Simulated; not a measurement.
Molecular dynamics of Li9Ta2O10, charge -1

Input:

```yaml
crystal:
  lattice:
    - [2.897545, -4.729953, 0.0]
    - [2.897545, 4.729953, 0.0]
    - [-2.330168, 0.0, 8.886034]
  atoms:
    - { symbol: Li, position: [0.776008, 0.543116, 0.040781] }
    - { symbol: Li, position: [0.046184, 0.698251, 0.439545] }
    - { symbol: Li, position: [0.543116, 0.776008, 0.540781] }
    - { symbol: Li, position: [0.698251, 0.046184, 0.939545] }
    - { symbol: Li, position: [0.32697, 0.67303, 0.25] }
    - { symbol: Li, position: [0.67303, 0.32697, 0.75] }
    - { symbol: Li, position: [0.456884, 0.223992, 0.459219] }
    - { symbol: Li, position: [0.953816, 0.301749, 0.560455] }
    - { symbol: Li, position: [0.223992, 0.456884, 0.959219] }
    - { symbol: Ta, position: [0.911647, 0.088353, 0.25] }
    - { symbol: Ta, position: [0.088353, 0.911647, 0.75] }
    - { symbol: O, position: [0.573437, 0.8001, 0.089511] }
    - { symbol: O, position: [0.987097, 0.325877, 0.106345] }
    - { symbol: O, position: [0.8001, 0.573437, 0.589511] }
    - { symbol: O, position: [0.113244, 0.886756, 0.25] }
    - { symbol: O, position: [0.325877, 0.987097, 0.606345] }
    - { symbol: O, position: [0.674123, 0.012903, 0.393655] }
    - { symbol: O, position: [0.886756, 0.113244, 0.75] }
    - { symbol: O, position: [0.1999, 0.426563, 0.410489] }
    - { symbol: O, position: [0.012903, 0.674123, 0.893655] }
    - { symbol: O, position: [0.426563, 0.1999, 0.910489] }
total_charge: -1
basis:
  ecutwfc: 420.0
kpoints:
  mp_grid: { grid: [2, 2, 1] }
hamiltonian:
  xc: pbe
scf:
  occupations: { method: fermi_dirac, width: 0.05 }
  lower_state_search: "off"
md:
  timestep: 1
  n_steps: 200
  ensemble: nvt_nose_hoover
  temperature: 2400.0
  initial_velocities: zero
  seed: 582882
  nose_hoover: { tau: 100.0, chain_length: 1 }
```

Command:

```bash
$ dft run input.yaml --threads 1 --pin off --max-ram 3072MiB --backend cpu --events-out ev --progress --plain --runs-dir out
```

It starts from an unrelaxed structure (largest force component 2.84 eV/Å).

Output, in part (step lines):

```
md step     0: t =     0.00 fs  T =     0.0 K  F+E_penalty+E_count = -27398.95066854 eV  E_kin = 0.000000 eV  conserved = -27398.95066854 eV  (11 SCF iters)
md step     1: t =     1.00 fs  T =     2.1 K  F+E_penalty+E_count = -27398.95616561 eV  E_kin = 0.005481 eV  conserved = -27398.95068456 eV  (5 SCF iters)
md step     2: t =     2.00 fs  T =     8.4 K  F+E_penalty+E_count = -27398.97240235 eV  E_kin = 0.021675 eV  conserved = -27398.95073183 eV  (6 SCF iters)
md step     3: t =     3.00 fs  T =    18.5 K  F+E_penalty+E_count = -27398.99862708 eV  E_kin = 0.047842 eV  conserved = -27398.95080820 eV  (7 SCF iters)
md step     4: t =     4.00 fs  T =    32.0 K  F+E_penalty+E_count = -27399.03362624 eV  E_kin = 0.082785 eV  conserved = -27398.95091007 eV  (7 SCF iters)
md step     5: t =     5.00 fs  T =    48.3 K  F+E_penalty+E_count = -27399.07578296 eV  E_kin = 0.124914 eV  conserved = -27398.95103243 eV  (3 SCF iters)
md step     6: t =     6.00 fs  T =    66.7 K  F+E_penalty+E_count = -27399.12315739 eV  E_kin = 0.172315 eV  conserved = -27398.95116899 eV  (2 SCF iters)
md step     7: t =     7.00 fs  T =    86.2 K  F+E_penalty+E_count = -27399.17358742 eV  E_kin = 0.222857 eV  conserved = -27398.95131240 eV  (2 SCF iters)
[... lines left out ...]
md step   200: t =   200.00 fs  T =   864.6 K  F+E_penalty+E_count = -27396.61390211 eV  E_kin = 2.235138 eV  conserved = -27398.94572118 eV  (9 SCF iters)
```

The steps, from the saved trajectory:

| time (fs) | T (K) | potential energy less start (eV) | conserved less start (meV/atom) |
| --- | --- | --- | --- |
| 0.0 | 0 | 0.000 | 0.00 |
| 6.0 | 67 | -0.172 | -0.02 |
| 12.0 | 173 | -0.445 | -0.06 |
| 18.0 | 199 | -0.503 | -0.04 |
| 24.0 | 200 | -0.492 | -0.03 |
| 30.0 | 221 | -0.531 | -0.05 |
| 36.0 | 193 | -0.439 | -0.04 |
| 42.0 | 145 | -0.294 | -0.01 |
| 48.0 | 158 | -0.311 | -0.02 |
| 54.0 | 207 | -0.410 | -0.04 |
| 60.0 | 211 | -0.384 | -0.03 |
| 66.0 | 211 | -0.347 | -0.02 |
| 72.0 | 240 | -0.376 | -0.04 |
| 78.0 | 218 | -0.269 | -0.02 |
| 84.0 | 176 | -0.116 | 0.00 |
| 90.0 | 194 | -0.117 | 0.00 |
| 96.0 | 272 | -0.257 | -0.02 |
| 102.0 | 327 | -0.313 | -0.03 |
| 108.0 | 296 | -0.138 | 0.00 |
| 114.0 | 281 | -0.009 | 0.01 |
| 120.0 | 340 | -0.059 | 0.00 |
| 126.0 | 428 | -0.155 | 0.00 |
| 132.0 | 482 | -0.127 | -0.01 |
| 138.0 | 458 | 0.115 | 0.04 |
| 144.0 | 493 | 0.206 | 0.03 |
| 150.0 | 575 | 0.214 | -0.01 |
| 156.0 | 521 | 0.593 | 0.05 |
| 162.0 | 468 | 0.941 | 0.09 |
| 168.0 | 566 | 0.917 | 0.05 |
| 174.0 | 658 | 0.966 | 0.05 |
| 180.0 | 683 | 1.224 | 0.13 |
| 186.0 | 882 | 1.085 | 0.10 |
| 192.0 | 1097 | 1.040 | 0.03 |
| 198.0 | 938 | 1.989 | 0.19 |

The run went to its last step. The conserved energy stayed within 0.24 meV per atom of its start (net change 0.24 meV per atom), so the integration is sound. The mean temperature of the second half is 77 % below the set value. A run of 0.2 ps of so small a system gives no equilibrium averages. Limits of this set-up: coarse k mesh, charged cell in a uniform background, uncorrected.

Mean squared displacements from the first frame to the last, about the centre of mass: Li 0.67 Å², Ta 0.03 Å², O 0.11 Å².

Last frame:

```xyz
21
Lattice="2.8975 -4.7300 0.0000 2.8975 4.7300 0.0000 -2.3302 0.0000 8.8860" Properties=species:S:1:pos:R:3
Li 3.916 -1.136 0.554
Li 1.335 3.061 3.656
Li 2.673 1.165 5.049
Li -1.585 -1.883 9.457
Li 2.208 1.808 2.050
Li 0.775 -1.712 7.020
Li 1.002 -0.888 4.228
Li 2.444 -2.845 5.165
Li -0.217 1.020 8.898
Ta 2.191 -3.877 2.240
Ta 1.308 3.816 6.557
O 3.476 0.992 1.177
O 3.374 -2.935 1.158
O 2.709 -0.923 5.174
O 2.290 3.684 1.980
O 2.678 3.040 5.356
O 1.122 -3.106 3.723
O 1.600 -3.795 6.265
O 0.880 0.910 3.779
O -0.139 3.149 7.712
O -0.504 -1.055 8.164
```

Run time: 9.2 min on 1 thread of Arm Neoverse V1, with other jobs on the host, peak memory 0.55 GiB.
